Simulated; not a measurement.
# LaGaO3 (R-3c): melt, quench and glass, part 3 of 4

What does a liquid and a glass of the formula of LaGaO3 (R-3c) look like? Random packing, a short run at 3300 K, a quench and a relaxation.

DFT PBE, scalar-relativistic, plane waves, PAW. The steps go on from the part before.

## Step 13: Relaxing the quenched cell, volume free

input.yaml reads:

```yaml
crystal:
  lattice:
    - [6.5403547477, 0.0, 0.0]
    - [0.0, 6.5403547477, 0.0]
    - [0.0, 0.0, 6.5403547477]
  atoms:
    - { symbol: Ga, position: [0.5648183181, 0.0052135463, 0.551046593] }
    - { symbol: Ga, position: [0.8133233829, 0.5291916664, 0.5681035554] }
    - { symbol: Ga, position: [0.1280264688, 0.9053335041, 0.7992665122] }
    - { symbol: Ga, position: [0.2222511634, 0.3291275846, 0.8861169966] }
    - { symbol: La, position: [0.6894768025, 0.2621176061, 0.0101877843] }
    - { symbol: La, position: [0.3568795689, 0.4677060414, 0.4651224395] }
    - { symbol: La, position: [0.1073905516, 0.9873584755, 0.3081902405] }
    - { symbol: La, position: [0.5773425032, 0.772252886, 0.0520416765] }
    - { symbol: O, position: [0.1199815995, 0.1850240058, 0.6266407713] }
    - { symbol: O, position: [0.5038507277, 0.0936891262, 0.2843676553] }
    - { symbol: O, position: [0.9332430462, 0.9527783939, 0.9897305791] }
    - { symbol: O, position: [0.6706195265, 0.2680686082, 0.6358187129] }
    - { symbol: O, position: [0.3435978264, 0.823535398, 0.6097759694] }
    - { symbol: O, position: [0.6931496485, 0.5232323643, 0.284079725] }
    - { symbol: O, position: [0.3592097951, 0.0591111766, 0.9282421086] }
    - { symbol: O, position: [0.8071175759, 0.8389509661, 0.5509184215] }
    - { symbol: O, position: [0.041185777, 0.5558458669, 0.749094756] }
    - { symbol: O, position: [0.133652383, 0.3352757584, 0.1633376423] }
    - { symbol: O, position: [0.2939668167, 0.7215512888, 0.2205912598] }
    - { symbol: O, position: [0.4585073124, 0.4995466863, 0.8559453995] }
basis:
  ecutwfc: 420
kpoints:
  mp_grid: { grid: [1, 1, 1] }
hamiltonian:
  xc: pbe
scf:
  occupations: { method: gaussian, width: 0.05 }
output:
  forces: true
  stress: true
  eigenvalues: true
relax:
  adjacent_minimum: "off"
  f_tol: 0.05
  max_steps: 45
  cell: { stress_tol: 0.3, fix: [shape] }
```

The run is started by

```bash
$ dft run input.yaml --threads 8 --pin off --max-ram 14336MiB --backend cpu --events-out ev --progress --plain --runs-dir out
```

The program printed, cut to the lines that bear on the results:

```text
Warning: RAYON_NUM_THREADS=8 ignored (pool sized by the plan → 8); use --threads N
[...]
Pseudopotentials: kind: paw
Pseudopotential: Ga, paw, valence charge 13, recommended cutoff 420 eV (normal), Ga.paw
Pseudopotential: La, paw, valence charge 11, recommended cutoff 420 eV (normal), La.paw
Pseudopotential: O, paw, valence charge 6, recommended cutoff 420 eV (normal), O.paw
Functional definition: PBE
[...]
Crystal: 20 atoms, lattice volume = 279.772 Å³
[...]
relax step  10: F+E_penalty+E_count = -46960.38445602 eV  Δ(F+E_penalty+E_count) = -2.391e-1 eV  max|allowed force component| = 4.457e-1 eV/Å  Δτ_max = 0.2000 Å  P = +0.704 GPa  Ω = 301.794 Å³  energy of the carried Pulay correction = -7.355e-2 eV  fix = [alpha, beta, gamma, b/a, c/a]  [...]
relax step  11: F+E_penalty+E_count = -46960.45154659 eV  Δ(F+E_penalty+E_count) = -6.709e-2 eV  max|allowed force component| = 1.007e0 eV/Å  Δτ_max = 0.1946 Å  P = +1.198 GPa  Ω = 303.638 Å³  energy of the carried Pulay correction = -7.946e-2 eV  fix = [alpha, beta, gamma, b/a, c/a]  [...]
```

## Step 14: The output, continued: the quenched cell relaxed, volume free

Output, continued:

```text
relax step  12: F+E_penalty+E_count = -46960.62768013 eV  Δ(F+E_penalty+E_count) = -1.761e-1 eV  max|allowed force component| = 9.180e-1 eV/Å  Δτ_max = 0.2000 Å  P = +0.250 GPa  Ω = 305.722 Å³  energy of the carried Pulay correction = -8.609e-2 eV  fix = [alpha, beta, gamma, b/a, c/a]  reactions: b/a -0.068, c/a -3.283 GPa; alpha +0.132, beta +3.237, gamma +0.071 GPa/rad  (9 SCF iters, dr2 threshold 2.00e-6 eV, accepted)
relax step  13: F+E_penalty+E_count = -46960.76128655 eV  Δ(F+E_penalty+E_count) = -1.336e-1 eV  max|allowed force component| = 5.571e-1 eV/Å  Δτ_max = 0.2000 Å  P = +0.494 GPa  Ω = 308.709 Å³  energy of the carried Pulay correction = -9.552e-2 eV  fix = [alpha, beta, gamma, b/a, c/a]  reactions: b/a +0.888, c/a -3.522 GPa; alpha -0.730, beta +3.117, gamma -0.738 GPa/rad  (8 SCF iters, dr2 threshold 2.00e-6 eV, accepted)
relax step  14: F+E_penalty+E_count = -46960.78705944 eV  Δ(F+E_penalty+E_count) = -2.577e-2 eV  max|allowed force component| = 6.789e-1 eV/Å  Δτ_max = 0.1139 Å  P = -0.213 GPa  Ω = 311.944 Å³  energy of the carried Pulay correction = -1.056e-1 eV  fix = [alpha, beta, gamma, b/a, c/a]  reactions: b/a +1.719, c/a -4.047 GPa; alpha -0.621, beta +3.227, gamma -0.566 GPa/rad  (8 SCF iters, dr2 threshold 2.00e-6 eV, accepted)
relax step  15: F+E_penalty+E_count = -46960.80311656 eV  Δ(F+E_penalty+E_count) = -1.606e-2 eV  max|allowed force component| = 4.970e-1 eV/Å  Δτ_max = 0.2000 Å  P = +0.345 GPa  Ω = 310.091 Å³  energy of the carried Pulay correction = -9.985e-2 eV  fix = [alpha, beta, gamma, b/a, c/a]  reactions: b/a +1.863, c/a -3.877 GPa; alpha -0.007, beta +3.034, gamma -0.691 GPa/rad  (9 SCF iters, dr2 threshold 2.00e-6 eV, accepted)
relax step  16: F+E_penalty+E_count = -46960.82082343 eV  Δ(F+E_penalty+E_count) = -1.771e-2 eV  max|allowed force component| = 1.500e-1 eV/Å  Δτ_max = 0.0830 Å  P = -0.128 GPa  Ω = 311.883 Å³  energy of the carried Pulay correction = -1.054e-1 eV  fix = [alpha, beta, gamma, b/a, c/a]  reactions: b/a +1.762, c/a -3.715 GPa; alpha -0.362, beta +3.052, gamma -0.605 GPa/rad  (9 SCF iters, dr2 threshold 2.00e-6 eV, accepted)
relax step  17: F+E_penalty+E_count = -46960.83280254 eV  Δ(F+E_penalty+E_count) = -1.198e-2 eV  max|allowed force component| = 3.292e-2 eV/Å  Δτ_max = 0.0291 Å  P = +0.053 GPa  Ω = 311.327 Å³  energy of the carried Pulay correction = -1.037e-1 eV  fix = [alpha, beta, gamma, b/a, c/a]  reactions: b/a +1.974, c/a -3.940 GPa; alpha -0.252, beta +3.013, gamma -0.563 GPa/rad  (7 SCF iters, dr2 threshold 1.41e-6 eV, accepted)
relax step  18: F+E_penalty+E_count = -46961.00856862 eV  Δ(F+E_penalty+E_count) = -1.758e-1 eV  max|allowed force component| = 3.217e-2 eV/Å  Δτ_max = 0.0000 Å  P = +0.926 GPa  Ω = 311.327 Å³  fix = [alpha, beta, gamma, b/a, c/a]  reactions: b/a +1.984, c/a -3.970 GPa; alpha -0.231, beta +3.029, gamma -0.549 GPa/rad  stress off target by 9.26e-1 GPa on what of the cell is left free  SCF on the basis re-selected at this cell (its energy is not comparable with the rows above)  (7 SCF iters)
relax step  19: F+E_penalty+E_count = -46961.00654181 eV  Δ(F+E_penalty+E_count) = +2.027e-3 eV  max|allowed force component| = 4.353e-2 eV/Å  Δτ_max = 0.0293 Å  P = -0.031 GPa  Ω = 314.930 Å³  energy of the carried Pulay correction = -1.153e-2 eV  fix = [alpha, beta, gamma, b/a, c/a]  reactions: b/a +1.916, c/a -3.899 GPa; alpha -0.325, beta +2.850, gamma -0.473 GPa/rad  (7 SCF iters, dr2 threshold 2.00e-6 eV, accepted)
iter 1 solved again at ethr=4.05e-8 eV; its pass at ethr=3.10e-3 eV (dr2=6.80e-5 eV) is discarded
SCF iter   1: F=—  HF=-46961.025515 eV  |F-HF|=—  |Δ(HF+E_count)|=         —  Δρ=2.81e-4  dr2=2.02e-5  ethr=4.05e-8  ⟨swp⟩=4.0  Hψ=767  notcnv=0
preconditioner: auto → Resta (q_TF=auto, 2.457 Å⁻¹)  ε∞=4.9  [insulator: Δε(μ)=2.607 eV  Ē_g=13.391 eV  σ=0.050 eV  W_gap=1.00  n_scr=80 (ndim 8)  ℏωp=26.5 eV  f_vac=0.092  D(μ)=0.00/eV (n_scr^D=0)  ε∞_Penn≈4.9]
SCF iter   2: F=—  HF=-46961.028377 eV  |F-HF|=—  |Δ(HF+E_count)|=   2.86e-3  Δρ=1.41e-4  dr2=7.84e-6  ethr=1.20e-8  ⟨swp⟩=2.0  Hψ=184  notcnv=0
SCF iter   3: F=—  HF=-46961.029149 eV  |F-HF|=—  |Δ(HF+E_count)|=   7.72e-4  Δρ=6.39e-5  dr2=1.11e-6  ethr=4.67e-9  ⟨swp⟩=2.0  Hψ=140  notcnv=0
SCF iter   4: F=—  HF=-46961.029340 eV  |F-HF|=—  |Δ(HF+E_count)|=   1.91e-4  Δρ=6.31e-6  dr2=1.19e-7  ethr=6.61e-10  ⟨swp⟩=2.0  Hψ=184  notcnv=0
SCF iter   5: F=—  HF=-46961.029340 eV  |F-HF|=—  |Δ(HF+E_count)|=   5.28e-8  Δρ=2.84e-6  dr2=3.30e-8  ethr=7.11e-11  ⟨swp⟩=2.0  Hψ=184  notcnv=0
SCF iter   6: F=—  HF=-46961.029340 eV  |F-HF|=—  |Δ(HF+E_count)|=   7.63e-8  Δρ=1.30e-6  dr2=9.24e-9  ethr=1.97e-11  ⟨swp⟩=2.0  Hψ=172  notcnv=0
SCF iter   7: F=-46961.029340 eV  HF=-46961.029340 eV  |F-HF|=1.75e-10  |Δ(HF+E_count)|=   2.58e-8  Δρ=8.44e-7  dr2=2.64e-9  ethr=4.29e-12  ⟨swp⟩=11.0  Hψ=422  notcnv=0
SCF 20 converged in 7 iterations: F = -46961.029340 eV  dr2 = 2.64e-9
relax step  20: F+E_penalty+E_count = -46961.02934048 eV  Δ(F+E_penalty+E_count) = -2.280e-2 eV  max|allowed force component| = 4.352e-2 eV/Å  Δτ_max = 0.0000 Å  P = +0.035 GPa  Ω = 314.930 Å³  fix = [alpha, beta, gamma, b/a, c/a]  reactions: b/a +1.916, c/a -3.900 GPa; alpha -0.324, beta +2.851, gamma -0.472 GPa/rad  stress off target by 3.54e-2 GPa on what of the cell is left free  SCF on the basis re-selected at this cell (its energy is not comparable with the rows above)  (7 SCF iters)
basis re-selected at this cell: Δ(F+E_penalty+E_count) = -2.280e-2 eV, ΔP = +0.067 GPa vs the last step (what re-selecting the basis moved, of the pressure what is left beyond the Pulay correction that the steps carried, after the strain that the cell walked since its last selection, with what the two solves' SCF thresholds leave and, on support functions, any second-order correction that the steps lacked; it is no measure of the basis error at this ecutwfc). This SCF's stress stands 3.54e-2 GPa from its target on what of the cell is left free (relax.cell.stress_tol is 3.00e-1 GPa) and its largest allowed force component is 4.35e-2 eV/Å (relax.f_tol is 5.00e-2 eV/Å): within both
SCF converged after 7 iterations
Free energy (F): -46961.029340 eV
Harris-Foulkes:  -46961.029340 eV  (|F-HF|=1.75e-10)
Internal energy: -46961.029340 eV  (E = F + TS)
E sigma→0 (E₀):  -46961.029340 eV
Fermi energy:    8.425704 eV
--- Per-component energies (eV) ---
  E_band       = -437.453783
  E_kinetic    = 3331.981675
  E_local      = -15457.809053  (includes V_loc(G=0)·N_el)
  E_nonlocal   = 2685.758241
  E_hartree    = 6664.225274
  E_xc         = -1716.652229
  E_vxc        = -1949.365184  (∫ρ·V_xc dr)
  E_paw        = -31547.113249  (= ΣΔE_a)
  E_vpaw       = -2376.499550  (= ΣTr[D̂ρ^β])
  E_aug_tail   = 0.028730  (compensation charges beyond the density's cutoff)
  E_ewald      = -10921.448729
  E_smearing   = -0.000000  (= −TS)
  E_closure    = 0.000000  (closes the sum)
  Σ components = -46961.029340   (vs F -46961.029340, Δ=0.00e0)
--- Forces (eV/Å), atoms counted from 1 ---
  atom   1  Ga     0.02057019    -0.02573787     0.00607939
  atom   2  Ga    -0.00428014     0.03322012     0.02678599
  atom   3  Ga     0.00045422    -0.00679652    -0.01436103
  atom   4  Ga    -0.02012318     0.00720478    -0.04352131
  atom   5  La    -0.00078367    -0.01750243    -0.01331810
  atom   6  La    -0.03947314     0.00399097     0.02312716
  atom   7  La    -0.01812085    -0.01240162     0.03385024
  atom   8  La     0.00405650    -0.01954551    -0.01284071
  atom   9  O      0.02824348     0.00277642    -0.03567121
  atom  10  O      0.00614586     0.00827549    -0.00273015
  atom  11  O     -0.01963785     0.02786357     0.03179089
  atom  12  O     -0.00741891     0.01264739     0.02784867
  atom  13  O     -0.01350573    -0.02174938    -0.00031870
  atom  14  O     -0.02198976    -0.01190753    -0.02066211
  atom  15  O     -0.00324668    -0.00709466     0.00459907
  atom  16  O      0.01415450     0.00145711    -0.03076414
  atom  17  O      0.02130733    -0.00329106     0.00990180
  atom  18  O      0.00650069    -0.01127361     0.01262136
  atom  19  O      0.02347454     0.01920666    -0.02815733
  atom  20  O      0.02365531     0.02066357     0.02576034
  max |Σ_I F_I| component: 2.01e-5 eV/Å
--- Stress (GPa, compression-positive) ---
        2.018620       0.472181      -2.851092
        0.472181       1.951833       0.324285
       -2.851092       0.324285      -3.864343
  P = ⅓ Tr σ = 0.0354 GPa (0.354 kbar)
--- Band table (eV) ---
  k-point 0: bands = ["-22.9309", "-22.8170", "-22.7589", "-22.7378", "-11.1145", "-10.4623", "-10.3016", "-10.2031", "-10.1668", "-10.1198", "-9.9776", "-9.7693", "-9.6048", "-9.4460", "-9.2832", "-9.1261", "-6.8353", "-6.7355", "-6.6569", "-6.6211", "-6.5570", "-6.5039", "-6.4177", "-6.3803", "-6.3476", "-6.3155", "-6.2837", "-6.2471", "-6.2186", "-6.1936", "-6.1872", "-6.1712", "-6.0254", "-5.9891", "-5.8367", "-5.7550", "-5.7344", "-5.7090", "-5.6411", "-5.6139", "-5.4925", "-5.4483", "-5.3978", "-5.3551", "-5.1515", "-4.9552", "-4.7815", "-4.4928", "1.6111", "1.6983", "2.0844", "2.2581", "3.2446", "3.4617", "3.6602", "4.0568", "4.3058", "4.3190", "4.4435", "4.5439", "4.8643", "4.9944", "5.0906", "5.3189", "5.3318", "5.3825", "5.4789", "5.5523", "5.6549", "5.7006", "5.7625", "5.8023", "5.9316", "6.0225", "6.0825", "6.1790", "6.3553", "6.4184", "6.4889", "6.5121", "6.6506", "6.8225", "6.9371", "7.1223", "9.7291", "11.2609", "11.5194", "11.6295", "11.7466", "11.7552", "11.8314", "11.8555", "11.9146", "11.9232", "11.9661", "12.0140", "12.0388", "12.0530", "12.0685", "12.0846", "12.1115", "12.1225", "12.1608", "12.1680"]
--- Relaxed structure (18 steps of the walk, 18 accepted, 2 SCFs on fresh bases) ---
  F+E_penalty+E_count = -46961.02934048 eV   max|allowed force component| = 4.352e-2 eV/Å   (the final SCF, on the basis selected at the relaxed cell)
  cell:  # Å, volume = 314.9305 Å³
    - [6.803591534391618, -3.2018699453158188e-111, 6.080769830774085e-112]
    - [-3.2018699453158188e-111, 6.803591534391618, -5.880208497835161e-114]
    - [6.080769830774085e-112, -5.880208497835161e-114, 6.803591534391618]
  atoms:
    - { symbol: Ga, position: [0.6369968984230815, 0.02671695715194228, 0.5346136983988222] }
    - { symbol: Ga, position: [0.8287325368906244, 0.652276844579133, 0.5106625929201724] }
    - { symbol: Ga, position: [0.007541391186296909, 0.8598189596365841, 0.8109972897295307] }
    - { symbol: Ga, position: [0.211623741724832, 0.25977119666943344, 0.8626464401714322] }
    - { symbol: La, position: [0.7121135899966922, 0.26299897743524003, 0.02704108415025121] }
    - { symbol: La, position: [0.3960281430831033, 0.5021072465636165, 0.5251560903504024] }
    - { symbol: La, position: [0.15681454289156466, 1.0394289337763867, 0.30294661896514613] }
    - { symbol: La, position: [0.5056955950509003, 0.7561510032873839, 0.0349019477669501] }
    - { symbol: O, position: [0.18953140504310803, 0.23315233908225522, 0.591636079713861] }
    - { symbol: O, position: [0.5242463577621036, 0.08743896981976067, 0.2860612680406129] }
    - { symbol: O, position: [0.8179400731324576, 0.9243013945477073, 0.9919040757038131] }
    - { symbol: O, position: [0.6421284978393462, 0.24048021630938066, 0.6889980686080648] }
    - { symbol: O, position: [0.5841880629389969, 0.770180277387584, 0.6432787155213647] }
    - { symbol: O, position: [0.700105482588453, 0.5424930187239113, 0.30185597763695915] }
    - { symbol: O, position: [0.24480041532620053, -0.031601801519509885, 0.9118624897313796] }
    - { symbol: O, position: [0.9087803717411729, 0.9273610972252951, 0.5241918670788068] }
    - { symbol: O, position: [0.013618971075991871, 0.6036137501134192, 0.7066150402890813] }
    - { symbol: O, position: [0.0463863292659459, 0.2844356477558216, 0.07500848226450695] }
    - { symbol: O, position: [0.2809828677519306, 0.7242719884637862, 0.2929401999963797] }
    - { symbol: O, position: [0.40933552058719774, 0.4495139328908691, 0.9153007716624629] }
```

It took 25 s on 8 threads of Arm Neoverse V1, shared host; peak memory 0.49 GiB.

The steps of the relaxation:

```tsv
step	energy from step 1 (eV/cell)	largest force component (eV/Å)	pressure (GPa)	volume (Å³)
1	0.0000	1.5444	0.26	279.77
2	-0.7088	0.8430	-0.57	281.67
3	-1.2140	0.4951	0.36	279.59
4	-1.5626	0.4706	0.45	280.71
5	-1.8168	0.4389	0.49	283.65
6	-2.1356	0.6590	0.68	285.86
7	-2.4585	0.5962	0.35	290.60
8	-2.7211	0.3746	0.22	295.15
9	-2.8151	0.7755	-1.14	302.84
10	-3.0542	0.4457	0.70	301.79
11	-3.1213	1.0074	1.20	303.64
12	-3.2974	0.9180	0.25	305.72
13	-3.4310	0.5571	0.49	308.71
14	-3.4568	0.6789	-0.21	311.94
15	-3.4729	0.4970	0.34	310.09
16	-3.4906	0.1500	-0.13	311.88
17	-3.5025	0.0329	0.05	311.33
18	-3.6783	0.0322	0.93	311.33
19	-3.6763	0.0435	-0.03	314.93
20	-3.6991	0.0435	0.04	314.93
```

Step 1 is the start. Steps 18, 20 repeat the geometry before on a plane-wave basis chosen anew for that cell, so the energy can jump there without any move; the table keeps such jumps.

| input's cell | before | after | change |
| --- | --- | --- | --- |
| a (Å) | 6.540 | 6.804 | +4.0 % |
| b (Å) | 6.540 | 6.804 | +4.0 % |
| c (Å) | 6.540 | 6.804 | +4.0 % |
| volume (Å³/atom) | 13.99 | 15.75 | +12.6 % |

Largest move: O13, 1.69 Å, apart from the change of the cell.

[end of part 3 of 4]
